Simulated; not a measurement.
# Rb3Sn (Fm-3m): convergence test of the plane-wave cutoff in Python

How high a cutoff does Rb3Sn (Fm-3m) need? Aim: a convergence test of the plane-wave cutoff, for Rb3Sn (Fm-3m), run from a script.

All numbers are computed with an electronic-structure code, driven from Python. Level of theory: DFT PBE, plane waves, PAW.

## (1) The system

Symmetry: Fm-3m, No. 225, cubic system. The conventional cell has a = 9.317 Å, b = 9.317 Å, c = 9.317 Å, α = 90.00°, β = 90.00°, γ = 90.00°. Rb (site symmetry -43m) is surrounded by 4 Rb at 4.03 Å and 4 Sn at 4.03 Å. Rb (site symmetry m-3m) is surrounded by 8 Rb at 4.03 Å. Sn (site symmetry m-3m) has 8 Rb at 4.03 Å as nearest neighbours.

The script holds or builds the structure itself.

## (2) The script

rb3sn_ecut.py reads:

```python
# -*- coding: utf-8 -*-
'''Cutoff test for Rb3Sn.'''

import dft as az
import pandas as pd

structure = (
    az.Lattice.fcc(9.317168)
    .space_group(225)
    .atom('Rb', (0.25, 0.75, 0.75))
    .atom('Rb', (0.5, 0.0, 0.0))
    .atom('Sn', (0.0, 0.0, 0.0))
    .primitive()
)

calc = (
    structure.calculation()
    .functional('PBE')
    .kpoints(4, 4, 4)
    .occupations('methfessel_paxton')
)

rows = []
for value in [250, 350, 450, 550]:
    r = calc.basis(value).run().report
    rows.append((value, r['free_energy_ev'] / len(r['lattice']['sites']), r['n_iterations'], r['n_pw']))

table = pd.DataFrame(rows, columns=['cutoff (eV)', 'F/atom (eV)', 'iterations', 'plane waves'])
print(table.round(5).to_string(index=False))

# differences from the last row
for row in rows[:-1]:
    shift = 1000 * (row[1] - rows[-1][1])
    print(f'{row[0]}: {shift:+.2f} meV/atom' + ('  (within 2 meV)' if abs(shift) < 2 else ''))
```

## (3) The input behind the calls

The engine receives this input (first run):

```yaml
crystal:
  lattice:
    bravais: fcc
    a: 9.317168
  space_group: 225
  atoms:
    - { symbol: Rb, position: [0.25, 0.75, 0.75] }
    - { symbol: Rb, position: [0.5, 0.0, 0.0] }
    - { symbol: Sn, position: [0.0, 0.0, 0.0] }
  reduce_to_primitive: true
basis:
  ecutwfc: 250.0
kpoints:
  mp_grid:
    grid: [4, 4, 4]
hamiltonian:
  xc: pbe
scf:
  occupations:
    method: methfessel_paxton
```

## (4) Running it

Run with:

```
$ python rb3sn_ecut.py
```

The log of the run:

```text
DeckWarning: basis.ecutwfc = 250 eV is below the records' recommended 420 eV, and the density's cutoff is lower with it unless basis.ecutrho_ratio is high enough to keep the records' density cutoff: compare with a run at a higher cutoff
DeckWarning: basis.ecutwfc = 350 eV is below the records' recommended 420 eV, and the density's cutoff is lower with it unless basis.ecutrho_ratio is high enough to keep the records' density cutoff: compare with a run at a higher cutoff
 cutoff (eV)  F/atom (eV)  iterations  plane waves
         250  -3956.40827           7         1837
         350  -3956.54766           7         2975
         450  -3956.54809           7         4381
         550  -3956.54817           7         5961
250: +139.90 meV/atom
350: +0.51 meV/atom  (within 2 meV)
450: +0.08 meV/atom  (within 2 meV)
```

(Warnings from the package without file and line.)

Run time: 5.2 s. Hardware: 1 thread of Intel Xeon 6975P-C (Granite Rapids), shared host; peak memory 0.58 GiB.

## (5) Inputs of later runs

The engine's inputs for the other runs:

Run 2, against run 1:

```diff
@@ -12 +12 @@
-  ecutwfc: 250.0
+  ecutwfc: 350.0
```

Run 3, against run 1:

```diff
@@ -12 +12 @@
-  ecutwfc: 250.0
+  ecutwfc: 450.0
```

Run 4, against run 1:

```diff
@@ -12 +12 @@
-  ecutwfc: 250.0
+  ecutwfc: 550.0
```

Lines on the test bed's own set-up are left out of the output.

A comment line of the script is reworded here; the code is as run.

## (6) The engine's runs

One row for each of the 4 runs:

```csv
run,cutoff (eV),energy from run 4 (meV/atom),SCF cycles,CPU time (s)
1,250,139.90,7,0.64
2,350,0.51,7,0.92
3,450,0.08,7,1.2
4,550,0.00,7,1.6
```

Energies are free energies F = E - TS of the smeared occupations. 

## (7) Summary of results

| quantity | value |
| --- | --- |
| runs compared | 4 |
| last run but one, from the last | +0.08 meV/atom |
| within 5 meV/atom of the last run from | 350 |

**Reading.** From 350 eV on it stays within 2 meV an atom of the value at 550 eV; the first row (250 eV) is off by 139.9 meV and the last but one by 0.08 meV. The energy falls steadily, as expected when plane waves are added. Reading the output:
- For a metal this k-point mesh is coarse: on a finer one energies can move by several to tens of meV an atom and pressures by half a GPa or more, differences at one mesh by less.
- The structure comes from a database of computed cells and needn't be a stable or known phase.
- Shifts are counted from the last row, which is itself no proven limit.
